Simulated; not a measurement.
# Cu3Sn: other elements on the same sites, part 3 of 3

Aim: put other elements on the sites of Cu3Sn (Cu → Au, Sn → Si), relax each crystal within the symmetry of the start, and see how size, gap and stability follow.

DFT PBEsol, scalar-relativistic, plane waves, PAW. Earlier steps stand in the parts before.

## 5. The relaxation (SiAu3)

input.yaml reads:

```yaml
crystal:
  lattice:
    - [4.4696399231, 0.0, 0.0]
    - [0.0, 5.955852096, 0.0]
    - [0.0, 0.0, 5.0063277944]
  atoms:
    - { symbol: Au, position: [0.5, 0.0, 0.3578160779] }
    - { symbol: Au, position: [0.0, 0.5, 0.6421839221] }
    - { symbol: Au, position: [0.0, 0.2509361333, 0.1696241591] }
    - { symbol: Au, position: [0.0, 0.7490638667, 0.1696241591] }
    - { symbol: Au, position: [0.5, 0.7509361333, 0.8303758409] }
    - { symbol: Au, position: [0.5, 0.2490638667, 0.8303758409] }
    - { symbol: Si, position: [0.0, 0.0, 0.7095927452] }
    - { symbol: Si, position: [0.5, 0.5, 0.2904072548] }
basis:
  ecutwfc: 420
kpoints:
  mp_grid: { grid: [8, 6, 8] }
hamiltonian:
  xc: pbesol
scf:
  occupations: { method: gaussian, width: 0.1 }
output:
  forces: true
  stress: true
  eigenvalues: true
relax:
  adjacent_minimum: "off"
  f_tol: 0.01
  max_steps: 60
  cell: { stress_tol: 0.1 }
```

Started as:

```bash
$ dft run input.yaml --threads 2 --pin off --max-ram 5120MiB --backend cpu --events-out ev --progress --plain --runs-dir out
```

Log:

```text
Warning: RAYON_NUM_THREADS=2 ignored (pool sized by the plan → 2); use --threads N
Engine: dft, x86_64-unknown-linux-gnu
Pseudopotentials: kind: paw
Pseudopotential: Au, paw, valence charge 19, recommended cutoff 420 eV (normal), Au.paw
Pseudopotential: Si, paw, valence charge 4, recommended cutoff 420 eV (normal), Si.paw
Functional definition: PBEsol
  exchange = pbesol_x
  correlation = pbesol_c
Crystal: 8 atoms, lattice volume = 133.271 Å³
Basis set: ecut = 420 eV, 2581 PW (Γ), exchange–correlation on 60×80×72 points (8 copies of the dense FFT grid, shifted against one another)
Bands: 74, of which v1, the nominal top of the filled ones, is band 61 counted from 1 (60 counted from 0)
Symmetry: 8 space group operations
Space group: Pmmn (ITA 59), of the structure as read, at distance tolerance 5.1e-5 Å
k-points: 100 of 384
Non-local potential: Au, projectors of the file, l = 0: 3, l = 1: 2, l = 2: 2, l = 3: 1
Non-local potential: Si, projectors of the file, l = 0: 2, l = 1: 2, l = 2: 2
PAW form: soft (Blöchl's): semilocal exchange-correlation on the pseudo side does not see the compensation charge
PAW frozen core: Au, regenerated for the run's functional, and the local potential with it (the file was generated under x = pbe(κ = 0.804, μ = 0.2195149727645171), c = pbe(β = 0.06672455060314922))
PAW frozen core: Si, regenerated for the run's functional, and the local potential with it (the file was generated under x = pbe(κ = 0.804, μ = 0.2195149727645171), c = pbe(β = 0.06672455060314922))
PAW one-centre angular grid: Au, 590 points (default); XC on 64 Gauss nodes
PAW one-centre angular grid: Si, 110 points (default); XC on 64 Gauss nodes
Initial density: superposition of atomic densities (neutral atoms: chi_scale 0, normalization atom), corrected by the library's trained network
Initial wavefunctions: pseudopotential atomic-orbital guess
Functional: x = pbesol(κ = 0.804, μ = 0.12345679012345678), c = pbesol(β = 0.046)
SCF iter   1: F=—  HF=-79284.885637 eV  |F-HF|=—  |Δ(HF+E_count)|=         —  Δρ=5.06e-3  dr2=2.31e-2  ethr=1.77e-3  ⟨swp⟩=5.3  Hψ=25559  notcnv=0  defer=143
preconditioner: auto → Kerker (q_TF=auto, 2.688 Å⁻¹)  [metal: Δε(μ)=0.002 eV  Ē_g=9.196 eV  σ=0.100 eV  W_gap=0.01  n_scr=38 (ndim 8)  ℏωp=27.7 eV  f_vac=0.000  D(μ)=2.74/eV (n_scr^D=18)]
SCF iter   2: F=—  HF=-79284.883976 eV  |F-HF|=—  |Δ(HF+E_count)|=   1.66e-3  Δρ=2.53e-3  dr2=4.98e-3  ethr=1.90e-5  ⟨swp⟩=2.1  Hψ=11141  notcnv=0  defer=212
SCF iter   3: F=—  HF=-79284.883261 eV  |F-HF|=—  |Δ(HF+E_count)|=   7.15e-4  Δρ=5.99e-4  dr2=4.42e-4  ethr=4.08e-6  ⟨swp⟩=2.1  Hψ=9603  notcnv=0  defer=212
SCF iter   4: F=—  HF=-79284.883225 eV  |F-HF|=—  |Δ(HF+E_count)|=   3.57e-5  Δρ=9.14e-5  dr2=1.56e-5  ethr=3.62e-7  ⟨swp⟩=2.2  Hψ=10537  notcnv=0  defer=212
SCF iter   5: F=—  HF=-79284.883149 eV  |F-HF|=—  |Δ(HF+E_count)|=   7.60e-5  Δρ=3.23e-5  dr2=1.98e-6  ethr=1.28e-8  ⟨swp⟩=2.0  Hψ=11441  notcnv=0  defer=212
SCF iter   6: F=—  HF=-79284.883149 eV  |F-HF|=—  |Δ(HF+E_count)|=   3.32e-7  Δρ=1.09e-5  dr2=2.15e-7  ethr=1.62e-9  ⟨swp⟩=2.5  Hψ=11634  notcnv=0  defer=212
SCF iter   7: F=-79284.883149 eV  HF=-79284.883149 eV  |F-HF|=9.14e-9  |Δ(HF+E_count)|=   4.03e-8  Δρ=2.48e-6  dr2=1.49e-8  ethr=8.20e-11  ⟨swp⟩=9.1  Hψ=30585  notcnv=0
SCF 1 converged in 7 iterations: F = -79284.883149 eV  dr2 = 1.49e-8
relax step   1: F+E_penalty+E_count = -79284.88314903 eV  Δ(F+E_penalty+E_count) = +0.000e0 eV  max|allowed force component| = 3.193e-2 eV/Å  Δτ_max = 0.0000 Å  P = -0.215 GPa  Ω = 133.271 Å³  (7 SCF iters, dr2 threshold 1.00e-7 eV, accepted)
Crystal: 8 atoms, lattice volume = 132.850 Å³
Initial density: handed on by an earlier stage of this run
Initial wavefunctions: those handed on with the density
iter 1 solved again at ethr=5.10e-7 eV; its pass at ethr=3.10e-3 eV (dr2=6.23e-4 eV) is discarded
SCF iter   1: F=—  HF=-79284.884282 eV  |F-HF|=—  |Δ(HF+E_count)|=         —  Δρ=6.56e-4  dr2=5.58e-4  ethr=5.10e-7  ⟨swp⟩=2.1  Hψ=29737  notcnv=0
preconditioner: auto → Kerker (q_TF=auto, 2.690 Å⁻¹)  [metal: Δε(μ)=0.007 eV  Ē_g=9.236 eV  σ=0.100 eV  W_gap=0.04  n_scr=38 (ndim 8)  ℏωp=27.7 eV  f_vac=0.000  D(μ)=2.76/eV (n_scr^D=18)]
SCF iter   2: F=—  HF=-79284.884164 eV  |F-HF|=—  |Δ(HF+E_count)|=   1.18e-4  Δρ=3.47e-4  dr2=1.38e-4  ethr=4.57e-7  ⟨swp⟩=1.0  Hψ=7509  notcnv=0
SCF iter   3: F=—  HF=-79284.884053 eV  |F-HF|=—  |Δ(HF+E_count)|=   1.11e-4  Δρ=7.15e-5  dr2=9.34e-6  ethr=1.13e-7  ⟨swp⟩=2.5  Hψ=10967  notcnv=0
SCF iter   4: F=—  HF=-79284.884050 eV  |F-HF|=—  |Δ(HF+E_count)|=   2.37e-6  Δρ=1.92e-5  dr2=4.24e-7  ethr=7.66e-9  ⟨swp⟩=2.0  Hψ=10828  notcnv=0
SCF iter   5: F=-79284.884050 eV  HF=-79284.884050 eV  |F-HF|=6.40e-9  |Δ(HF+E_count)|=   8.67e-8  Δρ=3.41e-6  dr2=1.49e-8  ethr=2.49e-10  ⟨swp⟩=5.2  Hψ=25990  notcnv=0
SCF 2 converged in 5 iterations: F = -79284.884050 eV  dr2 = 1.49e-8
relax step   2: F+E_penalty+E_count = -79284.88405038 eV  Δ(F+E_penalty+E_count) = -9.014e-4 eV  max|allowed force component| = 2.895e-2 eV/Å  Δτ_max = 0.0061 Å  P = +0.267 GPa  Ω = 132.850 Å³  energy of the carried Pulay correction = +1.175e-4 eV  (5 SCF iters, dr2 threshold 3.03e-7 eV, accepted)
Crystal: 8 atoms, lattice volume = 133.032 Å³
iter 1 solved again at ethr=8.44e-8 eV; its pass at ethr=3.10e-3 eV (dr2=1.03e-4 eV) is discarded
SCF iter   1: F=—  HF=-79284.884818 eV  |F-HF|=—  |Δ(HF+E_count)|=         —  Δρ=2.86e-4  dr2=9.12e-5  ethr=8.44e-8  ⟨swp⟩=2.1  Hψ=29009  notcnv=0
preconditioner: auto → Kerker (q_TF=auto, 2.689 Å⁻¹)  [metal: Δε(μ)=0.010 eV  Ē_g=9.230 eV  σ=0.100 eV  W_gap=0.05  n_scr=38 (ndim 8)  ℏωp=27.7 eV  f_vac=0.000  D(μ)=2.79/eV (n_scr^D=18)]
SCF iter   2: F=—  HF=-79284.884729 eV  |F-HF|=—  |Δ(HF+E_count)|=   8.84e-5  Δρ=1.57e-4  dr2=2.62e-5  ethr=7.47e-8  ⟨swp⟩=1.1  Hψ=7411  notcnv=0
SCF iter   3: F=—  HF=-79284.884723 eV  |F-HF|=—  |Δ(HF+E_count)|=   6.27e-6  Δρ=3.62e-5  dr2=2.35e-6  ethr=2.14e-8  ⟨swp⟩=2.3  Hψ=12419  notcnv=0
SCF iter   4: F=-79284.884722 eV  HF=-79284.884722 eV  |F-HF|=1.50e-7  |Δ(HF+E_count)|=   5.00e-7  Δρ=1.01e-5  dr2=2.21e-7  ethr=2.98e-10  ⟨swp⟩=3.3  Hψ=27172  notcnv=0
SCF 3 converged in 4 iterations: F = -79284.884722 eV  dr2 = 2.21e-7
relax step   3: F+E_penalty+E_count = -79284.88472230 eV  Δ(F+E_penalty+E_count) = -6.719e-4 eV  max|allowed force component| = 1.799e-2 eV/Å  Δτ_max = 0.0048 Å  P = +0.076 GPa  Ω = 133.032 Å³  energy of the carried Pulay correction = +6.657e-5 eV  (4 SCF iters, dr2 threshold 3.64e-7 eV, accepted)
[... from here on, the SCF cycles and remarks between the steps are left out ...]
relax step   4: F+E_penalty+E_count = -79284.88555724 eV  Δ(F+E_penalty+E_count) = -8.349e-4 eV  max|allowed force component| = 9.992e-3 eV/Å  Δτ_max = 0.0106 Å  P = -0.032 GPa  Ω = 133.152 Å³  energy of the carried Pulay correction = +3.310e-5 eV  (5 SCF iters, dr2 threshold 9.55e-8 eV, accepted)
relax step   5: F+E_penalty+E_count = -79284.88726211 eV  Δ(F+E_penalty+E_count) = -1.705e-3 eV  max|allowed force component| = 2.686e-2 eV/Å  Δτ_max = 0.0049 Å  P = -0.094 GPa  Ω = 133.140 Å³  energy of the carried Pulay correction = +3.664e-5 eV  (6 SCF iters, dr2 threshold 4.84e-8 eV, accepted)
relax step   6: F+E_penalty+E_count = -79284.88891448 eV  Δ(F+E_penalty+E_count) = -1.652e-3 eV  max|allowed force component| = 4.099e-2 eV/Å  Δτ_max = 0.0041 Å  P = -0.071 GPa  Ω = 133.083 Å³  energy of the carried Pulay correction = +5.248e-5 eV  (5 SCF iters, dr2 threshold 1.50e-7 eV, accepted)
relax step   7: F+E_penalty+E_count = -79284.89122837 eV  Δ(F+E_penalty+E_count) = -2.314e-3 eV  max|allowed force component| = 4.831e-2 eV/Å  Δτ_max = 0.0069 Å  P = -0.094 GPa  Ω = 133.051 Å³  energy of the carried Pulay correction = +6.135e-5 eV  (5 SCF iters, dr2 threshold 1.84e-7 eV, accepted)
relax step   8: F+E_penalty+E_count = -79284.89375534 eV  Δ(F+E_penalty+E_count) = -2.527e-3 eV  max|allowed force component| = 5.155e-2 eV/Å  Δτ_max = 0.0090 Å  P = -0.097 GPa  Ω = 132.997 Å³  energy of the carried Pulay correction = +7.631e-5 eV  (5 SCF iters, dr2 threshold 2.43e-7 eV, accepted)
relax step   9: F+E_penalty+E_count = -79284.86707104 eV  Δ(F+E_penalty+E_count) = +2.668e-2 eV  max|allowed force component| = 1.651e-1 eV/Å  Δτ_max = 0.1460 Å  P = +1.260 GPa  Ω = 131.771 Å³  energy of the carried Pulay correction = +4.203e-4 eV  (7 SCF iters, dr2 threshold 1.94e-7 eV, rejected (line search))
relax step  10: F+E_penalty+E_count = -79284.90157980 eV  Δ(F+E_penalty+E_count) = -7.824e-3 eV  max|allowed force component| = 2.723e-2 eV/Å  Δτ_max = 0.0944 Å  P = -0.065 GPa  Ω = 132.646 Å³  energy of the carried Pulay correction = +1.747e-4 eV  (9 SCF iters, accepted)
relax step  11: F+E_penalty+E_count = -79284.90176902 eV  Δ(F+E_penalty+E_count) = -1.892e-4 eV  max|allowed force component| = 2.874e-3 eV/Å  Δτ_max = 0.0085 Å  P = +0.008 GPa  Ω = 132.608 Å³  energy of the carried Pulay correction = +1.851e-4 eV  (5 SCF iters, dr2 threshold 4.63e-8 eV, accepted)
Basis set: ecut = 420 eV, 2617 PW (Γ), exchange–correlation on 64×80×72 points (8 copies of the dense FFT grid, shifted against one another)
Initial wavefunctions: pseudopotential atomic-orbital guess (no wavefunctions were taken with the density)
iter 1 solved again at ethr=9.46e-8 eV; its pass at ethr=3.10e-3 eV (dr2=1.15e-4 eV) is discarded
SCF iter   1: F=—  HF=-79284.901642 eV  |F-HF|=—  |Δ(HF+E_count)|=         —  Δρ=4.98e-4  dr2=8.62e-6  ethr=9.46e-8  ⟨swp⟩=3.0  Hψ=43301  notcnv=0
preconditioner: auto → Kerker (q_TF=auto, 2.691 Å⁻¹)  [metal: Δε(μ)=0.067 eV  Ē_g=9.226 eV  σ=0.100 eV  W_gap=0.35  n_scr=40 (ndim 8)  ℏωp=27.7 eV  f_vac=0.000  D(μ)=1.83/eV (n_scr^D=6)]
SCF iter   2: F=—  HF=-79284.901765 eV  |F-HF|=—  |Δ(HF+E_count)|=   1.23e-4  Δρ=2.53e-4  dr2=2.23e-6  ethr=7.06e-9  ⟨swp⟩=1.0  Hψ=7400  notcnv=0
SCF iter   3: F=—  HF=-79284.901803 eV  |F-HF|=—  |Δ(HF+E_count)|=   3.83e-5  Δρ=2.41e-6  dr2=3.72e-9  ethr=1.83e-9  ⟨swp⟩=1.0  Hψ=7400  notcnv=0
SCF iter   4: F=—  HF=-79284.901803 eV  |F-HF|=—  |Δ(HF+E_count)|=   4.23e-9  Δρ=9.33e-7  dr2=7.91e-10  ethr=1.00e-12  ⟨swp⟩=6.6  Hψ=32221  notcnv=0
SCF iter   5: F=-79284.901803 eV  HF=-79284.901803 eV  |F-HF|=0.00e0  |Δ(HF+E_count)|=  5.82e-11  Δρ=1.82e-7  dr2=5.16e-11  ethr=1.00e-12  ⟨swp⟩=4.0  Hψ=22852  notcnv=0
SCF 12 converged in 5 iterations: F = -79284.901803 eV  dr2 = 5.16e-11
relax step  12: F+E_penalty+E_count = -79284.90180316 eV  Δ(F+E_penalty+E_count) = -3.414e-5 eV  max|allowed force component| = 2.801e-3 eV/Å  Δτ_max = 0.0000 Å  P = +0.011 GPa  Ω = 132.608 Å³  stress off target by 1.34e-2 GPa  SCF on the basis re-selected at this cell (its energy is not comparable with the rows above)  (5 SCF iters)
basis re-selected at this cell: Δ(F+E_penalty+E_count) = -3.414e-5 eV, ΔP = +0.002 GPa vs the last step (what re-selecting the basis moved, of the pressure what is left beyond the Pulay correction that the steps carried, after the strain that the cell walked since its last selection, with what the two solves' SCF thresholds leave and, on support functions, any second-order correction that the steps lacked; it is no measure of the basis error at this ecutwfc). The dense FFT grid was sized anew with the basis: this SCF ran on 32×40×36 points, the steps before it on 30×40×36, so part of this shift can come from that change (see relax.cell in the input reference). This SCF's stress stands 1.34e-2 GPa from its target on what of the cell is left free (relax.cell.stress_tol is 1.00e-1 GPa) and its largest allowed force component is 2.80e-3 eV/Å (relax.f_tol is 1.00e-2 eV/Å): within both
SCF converged after 5 iterations
Free energy (F): -79284.901803 eV
Harris-Foulkes:  -79284.901803 eV  (|F-HF|=0.00e0)
Internal energy: -79284.892671 eV  (E = F + TS)
E sigma→0 (E₀):  -79284.897237 eV
Entropy (-TS):   -0.009133 eV (-1.142 meV/atom)
Fermi energy:    18.431100 eV
--- Per-component energies (eV) ---
  E_band       = -1446.006503
  E_kinetic    = 3708.085000
  E_local      = -12427.753928  (includes V_loc(G=0)·N_el)
  E_nonlocal   = 511.923793
  E_hartree    = 5344.899665
  E_xc         = -1471.529376
  E_vxc        = -1744.827100  (∫ρ·V_xc dr)
  E_paw        = -58389.054791  (= ΣΔE_a)
  E_vpaw       = -2183.242118  (= ΣTr[D̂ρ^β])
  E_aug_tail   = 0.008442  (compensation charges beyond the density's cutoff)
  E_ewald      = -16563.391470
  E_core_change = 1.919996  (= ΣΔE_core)
  E_smearing   = -0.009133  (= −TS)
  E_closure    = -0.000000  (closes the sum)
  Σ components = -79284.901803   (vs F -79284.901803, Δ=0.00e0)
--- Forces (eV/Å), atoms counted from 1 ---
  atom   1  Au     0.00000000    -0.00000000     0.00280141
  atom   2  Au    -0.00000000     0.00000000    -0.00280141
  atom   3  Au     0.00000000    -0.00133085    -0.00129293
  atom   4  Au    -0.00000000     0.00133085    -0.00129293
  atom   5  Au     0.00000000    -0.00133085     0.00129293
  atom   6  Au    -0.00000000     0.00133085     0.00129293
  atom   7  Si     0.00000000    -0.00000000    -0.00184244
  atom   8  Si    -0.00000000     0.00000000     0.00184244
  max |Σ_I F_I| component: 8.67e-19 eV/Å
--- Stress (GPa, compression-positive) ---
        0.005299       0.000000       0.000000
        0.000000       0.013175      -0.000000
        0.000000      -0.000000       0.013389
  P = ⅓ Tr σ = 0.0106 GPa (0.106 kbar)
--- Band table (eV; the first three rows and the last of 100) ---
  k-point 0: bands = ["-87.5689", "-87.5638", "-87.5631", "-87.5588", "-87.5210", "-87.5202", "-39.0785", "-39.0587", "-39.0438", "-39.0109", "-39.0079", "-38.9914", "-38.9807", "-38.9739", "-38.9610", "-38.9314", "-38.9179", "-38.9167", "-38.8904", "-38.8892", "-38.8811", "-38.8737", "-38.8677", "-38.8624", "6.8295", "9.2469", "11.1394", "11.3487", "11.5307", "11.6264", "11.7257", "11.8876", "12.0852", "12.1307", "12.4514", "12.4575", "12.7821", "13.0051", "13.1650", "13.2904", "13.3283", "13.3794", "13.7672", "13.9020", "13.9765", "14.4534", "14.4610", "14.6627", "15.0151", "15.0440", "15.0897", "15.2494", "15.2543", "15.2795", "15.4756", "15.7782", "16.1114", "16.3776", "17.1773", "17.7263", "17.7883", "18.6922", "20.0476", "20.1187", "20.9752", "21.7576", "22.2139", "22.3026", "23.0523", "24.1055", "24.1414", "24.2114", "25.6644", "26.2096"]
  k-point 1: bands = ["-87.5688", "-87.5638", "-87.5631", "-87.5588", "-87.5210", "-87.5203", "-39.0778", "-39.0587", "-39.0427", "-39.0126", "-39.0078", "-38.9870", "-38.9844", "-38.9725", "-38.9626", "-38.9307", "-38.9179", "-38.9134", "-38.8922", "-38.8916", "-38.8787", "-38.8736", "-38.8719", "-38.8610", "6.9380", "9.2384", "11.1497", "11.1763", "11.3980", "11.5581", "11.7294", "12.0204", "12.0885", "12.1012", "12.4501", "12.6292", "12.8810", "12.9905", "13.1726", "13.1963", "13.3078", "13.4635", "13.8010", "13.8303", "14.0645", "14.4152", "14.4601", "14.5633", "14.6507", "14.9487", "14.9587", "14.9900", "15.2876", "15.5385", "15.8279", "15.9345", "16.0870", "16.0938", "17.1554", "17.5918", "18.5302", "18.9361", "19.7192", "20.1604", "20.8784", "21.4353", "21.7309", "23.0549", "23.0961", "23.4489", "23.6050", "25.2625", "25.5105", "26.1569"]
  k-point 2: bands = ["-87.5686", "-87.5638", "-87.5632", "-87.5588", "-87.5210", "-87.5204", "-39.0760", "-39.0588", "-39.0400", "-39.0158", "-39.0077", "-38.9934", "-38.9748", "-38.9685", "-38.9664", "-38.9265", "-38.9180", "-38.9091", "-38.8982", "-38.8949", "-38.8833", "-38.8748", "-38.8733", "-38.8573", "7.2539", "9.1486", "10.9095", "11.1880", "11.2404", "11.3923", "11.8034", "11.8924", "11.8965", "12.3836", "12.4354", "12.7793", "12.9881", "13.0941", "13.1505", "13.2495", "13.3214", "13.6300", "13.6375", "13.7334", "14.0129", "14.3383", "14.3961", "14.4108", "14.6172", "14.7054", "14.7230", "14.8996", "15.3756", "15.6556", "15.7090", "15.9485", "16.0252", "17.0094", "17.1105", "17.4069", "18.7399", "19.0115", "19.7861", "20.5327", "20.5655", "21.0075", "21.2558", "22.7182", "23.2179", "23.9130", "24.0222", "24.2974", "25.0535", "26.1022"]
  k-point 99: bands = ["-87.5635", "-87.5635", "-87.5634", "-87.5634", "-87.5210", "-87.5210", "-39.0483", "-39.0483", "-39.0324", "-39.0324", "-38.9925", "-38.9925", "-38.9783", "-38.9783", "-38.9395", "-38.9395", "-38.9130", "-38.9130", "-38.9015", "-38.9015", "-38.8914", "-38.8914", "-38.8724", "-38.8724", "9.3210", "9.3210", "10.9546", "10.9546", "11.3565", "11.3565", "11.7317", "11.7317", "12.3675", "12.3675", "12.4497", "12.4497", "12.8327", "12.8327", "13.1899", "13.1899", "13.4432", "13.4432", "13.5899", "13.5899", "13.7355", "13.7355", "14.2556", "14.2556", "14.3797", "14.3797", "14.9247", "14.9247", "15.3574", "15.3574", "15.6122", "15.6122", "15.8240", "15.8240", "16.0999", "16.0999", "16.1755", "16.1755", "22.4976", "22.4976", "22.8042", "22.8042", "23.6383", "23.6383", "23.9112", "23.9112", "26.2761", "26.2761", "26.9124", "26.9124"]
--- Relaxed structure (11 steps of the walk, 10 accepted, 1 SCFs on fresh bases) ---
  F+E_penalty+E_count = -79284.90180316 eV   max|allowed force component| = 2.801e-3 eV/Å   (the final SCF, on the basis selected at the relaxed cell)
  cell:  # Å, volume = 132.6082 Å³
    - [4.688720205801762, 0.0, 0.0]
    - [0.0, 5.742375743746402, 0.0]
    - [0.0, 0.0, 4.925205978626986]
  atoms:
    - { symbol: Au, position: [0.49999999999999994, 2.7305971211415665e-20, 0.35231890457175896] }
    - { symbol: Au, position: [-1.2623775026677336e-37, 0.5, 0.6476810954282409] }
    - { symbol: Au, position: [-1.2623775026677336e-37, 0.2492414053967968, 0.16313208482435868] }
    - { symbol: Au, position: [-1.2623775026677336e-37, 0.7507585946032034, 0.16313208482435868] }
    - { symbol: Au, position: [0.49999999999999994, 0.7492414053967966, 0.8368679151756414] }
    - { symbol: Au, position: [0.49999999999999994, 0.25075859460320316, 0.8368679151756414] }
    - { symbol: Si, position: [5.470302511560179e-37, 2.7305971211415665e-20, 0.6915502061432468] }
    - { symbol: Si, position: [0.49999999999999994, 0.5, 0.30844979385675303] }
```

It took 4.9 min on 2 threads of Intel Xeon Platinum 8488C (Sapphire Rapids), shared host; peak memory 0.94 GiB.

Relaxation path:

```
step  E - E(step 1) (eV/cell)  largest force component (eV/Å)  pressure (GPa)  volume (Å³)
   1                   0.0000                          0.0319           -0.21       133.27
   2                  -0.0009                          0.0289            0.27       132.85
   3                  -0.0016                          0.0180            0.08       133.03
   4                  -0.0024                          0.0100           -0.03       133.15
   5                  -0.0041                          0.0269           -0.09       133.14
   6                  -0.0058                          0.0410           -0.07       133.08
   7                  -0.0081                          0.0483           -0.09       133.05
   8                  -0.0106                          0.0515           -0.10       133.00
   9                   0.0161                          0.1651            1.26       131.77
  10                  -0.0184                          0.0272           -0.06       132.65
  11                  -0.0186                          0.0029            0.01       132.61
  12                  -0.0187                          0.0028            0.01       132.61
```

Step 1 is the start. Step 12 repeats the geometry before it on a plane-wave basis chosen anew for that cell, so its energy need not be comparable with the rows above. Step 9 was tried and not accepted.

|  | before | after | change |
| --- | --- | --- | --- |
| a (Å) | 4.470 | 4.689 | +4.9 % |
| b (Å) | 5.956 | 5.742 | -3.6 % |
| c (Å) | 5.006 | 4.925 | -1.6 % |
| volume (Å³/atom) | 16.66 | 16.58 | -0.5 % |
| shortest distance (Å) | 2.745 | 2.728 | -0.6 % |
| space group (0.01 Å) | Pmmn | Pmmn | same |

The run keeps the 8 symmetry operations of the start, so it could not have lowered the symmetry.

## 6. The crystals compared

Lengths are those of the vectors of the cell that was run:

```
            swap  formula  volume (Å³/atom)  a (Å)  b (Å)  c (Å)  gap (eV)  space group  ΔH_f (eV/atom)
            none    Cu3Sn             13.84  4.237  5.444  4.798     metal    Pmmn (59)          -0.012
Cu → Au, Sn → Si    SiAu3             16.58  4.689  5.742  4.925     metal    Pmmn (59)           0.086
```

Lengths are those of the computed cell. ΔH_f is taken against the elements in their standard states, computed with the same functional; temperature and zero-point motion are left out.

## 7. Results

What follows sums up all 3 parts.

| quantity | value |
| --- | --- |
| Cu → Au, Sn → Si (SiAu3) | 16.58 Å³/atom, gap none (metal), ΔH_f +0.09 eV/atom |

**Reading.** The volume per atom moves by +19.8 % with Cu → Au, Sn → Si. Both are metals at this level. Cu3Sn has the lowest formation energy in this structure (-0.01 eV/atom). SiAu3 lies above the elements, so it would not form from them in this structure. A negative value alone does not show stability: other structures and competing compounds were not computed. Spin-orbit coupling is left out for Au.
